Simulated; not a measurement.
# Cu⁺ in [Ar] 3d10: an all-electron calculation

What are the levels of the copper ion Cu+, how large are its shells, and how does its energy divide?

The numbers are computed with a radial shooting solver on a logarithmic mesh, Libxc functionals (scalar-relativistic Kohn-Sham, PBE, spin-polarised, spherical densities, point nucleus), except any that are marked as measured or tabulated.

**1. The system**

* element: copper (Z = 29)
* charge: +1
* electrons: 28
* configuration: [Ar] 3d10

The outer shells:

Cu⁺
```
[Ar] core
3d [↑↓][↑↓][↑↓][↑↓][↑↓]
```

**2. Self-consistent calculation**

The run's settings:

```text
Z 29
configuration [Ar] 3d10
relativity scalar-relativistic
functional pbe,pbe
spin polarised
nucleus point
c 137.035999084
```

**Question.** What will this run give?

As calculated:

| quantity | value |
| --- | --- |
| total energy | -1654.54974 hartree |
| exchange-correlation share of it | 4.07 % |
| −T/E | 1.0149 |
| highest occupied level | 3d, -13.659 eV |
| most extended occupied level | 3d up, <r> = 1.01 bohr |
| radius at density 0.001 e/bohr³ | 3.32 bohr |
| maxima of the radial density | 3 |
| ionisation energy, NIST | 20.292 (exp.) eV |

The radial density shows 3 maxima for 3 occupied principal shells. Relativity lifts −T/E to 1.015. The top level binds by 13.659 eV, 67 % of the NIST ionisation energy of 20.292 eV; the potential of a semilocal functional falls off too fast, so its top eigenvalue is too shallow. 

**Sources of the measured values.**

NIST reports: ionisation energy of Cu⁺ 20.2924 eV.

Time and hardware: the run behind this needed 0.22 s of wall time on one thread (processor not recorded).
